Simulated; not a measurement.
# MgO (Fm-3m): phonon calculation by linear response from a Python script

What are the phonon frequencies of MgO (Fm-3m)? Aim: a phonon calculation by linear response, for MgO (Fm-3m), run from a script.

The COD entry's cell or inner coordinates are ideal or old and differ from later refinements, so a difference from it is no clean test against experiment.

All numbers are computed with an electronic-structure code through its Python package. Level of theory: DFT LDA, plane waves, PAW.

**The experiment to reproduce.**

“Electronic structure of alkaline earth and post-transition metal oxides”, 2009, arxiv:0908.1581 quotes, for a bulk crystal of MgO: band gap 7.83 eV.

How close the calculation comes is told below.

## Step 1: Starting point

The structure is cubic, space group Fm-3m (No. 225). The conventional cell has a = 4.217 Å, b = 4.217 Å, c = 4.217 Å, α = 90.00°, β = 90.00°, γ = 90.00°. Mg (site symmetry m-3m) has 6 O at 2.11 Å as nearest neighbours. Around O (site symmetry m-3m) lie 6 Mg at 2.11 Å.

No structure file is read: the coordinates are typed or built in the script.

## Step 2: The script

The input, mgo_dfpt.py:

```python
# -*- coding: utf-8 -*-
'''Zone-centre and zone-boundary phonons of MgO by linear response.'''

from pathlib import Path
import warnings

import dft
import numpy as np

warnings.simplefilter('ignore', dft.DeckWarning)

lattice = dft.Lattice.of(
    (0.0, 2.1085, 2.1085),
    (2.1085, 0.0, 2.1085),
    (2.1085, 2.1085, 0.0),
)
sites = [
    ('Mg', (0.0, 0.0, 0.0)),
    ('O', (0.5, 0.5, 0.5)),
]
mgo = dft.Crystal(lattice=lattice)
for symbol, position in sites:
    mgo = mgo.atom(symbol, position)

model = (
    mgo.calculation()
    .occupations('fixed')
    .pseudopotentials('paw')
    .functional('lda')
    .basis(18 * dft.Ha)
    .kpoints(8, 8, 8)
    .phonons('dfpt', points=[(0, 0, 0), (0.5, 0, 0.5)])
)
outcome = model.run(threads=1, runs_dir='runs')
ph = outcome.phonons

for q in ph.qpoints:
    print('q =', np.round(q.q_frac, 3), '1/cm:', ' '.join(f'{w:.1f}' for w in q.omega_inv_cm))
```

## Step 3: What the engine is handed

The engine receives this input:

```yaml
crystal:
  lattice:
    - [0.0, 2.1085, 2.1085]
    - [2.1085, 0.0, 2.1085]
    - [2.1085, 2.1085, 0.0]
  atoms:
    - { symbol: Mg, position: [0.0, 0.0, 0.0] }
    - { symbol: O, position: [0.5, 0.5, 0.5] }
basis:
  ecutwfc: 489.804952427784
kpoints:
  mp_grid:
    grid: [8, 8, 8]
hamiltonian:
  xc: lda
  pseudopotentials:
    kind: paw
scf:
  occupations:
    method: fixed
phonons:
  method: dfpt
  qpoints:
    - [0.0, 0.0, 0.0]
    - [0.5, 0.0, 0.5]
```

## Step 4: The run

Launch:

```sh
python mgo_dfpt.py
```

The program printed:

```text
q = [0. 0. 0.] 1/cm: -0.0 0.0 0.0 369.0 369.0 369.0
q = [0.5 0.  0.5] 1/cm: 283.6 283.6 403.3 418.8 418.8 527.9
```

It took 12 s on 1 thread of Arm Neoverse V2, shared host; peak memory 0.46 GiB.

## Step 5: The run's own record

From the engine's report, whether the script printed it or not:

```csv
item,value
SCF cycles in all,7
k-points solved,29
plane waves,459
bands,12
valence electrons,16
free energy (eV),-2460.05782
Fermi level (eV),7.717
"lowest empty less highest filled level on the mesh, by band count (eV)",4.624
```

## Step 6: Phonon frequencies

Frequencies in cm⁻¹ (negative: imaginary):

| q | frequencies |
| --- | --- |
| 0.000 0.000 0.000 | 0 0 0 369 369 369 |
| 0.500 0.000 0.500 | 284 284 403 419 419 528 |

## Step 7: Summary of results

| quantity | value |
| --- | --- |
| free energy | -2460.0578 eV (-1230.0289 eV/atom) |
| gap on the mesh | 4.62 eV |
| highest frequency | 528 cm⁻¹ |
| imaginary modes at these points | none |

In words: All modes computed here are real. The highest lies at 528 cm⁻¹ (15.8 THz). On the mesh the gap is 4.62 eV; the true edges may lie between its points. Against the measured gap of MgO, 7.83 eV (quoted in “Electronic structure of alkaline earth and post-transition metal oxides”, 2009, arxiv:0908.1581), the calculated 4.62 eV is off by -40.9 %. Semilocal functionals underestimate gaps, which is the main cause of such a shortfall; excitons and temperature, left out, lower measured gaps and so can't explain it. Notes:
- The cell isn't relaxed first, so the values belong to this volume.
- Of the deposited cell: the entry's cell lengths or inner coordinates differ somewhat from later room-temperature determinations.
- No non-analytic term is added, so at the zone centre the longitudinal optical modes of a polar crystal aren't split off.
- The structure is taken as given; imaginary modes can come from an unrelaxed or unstable start.
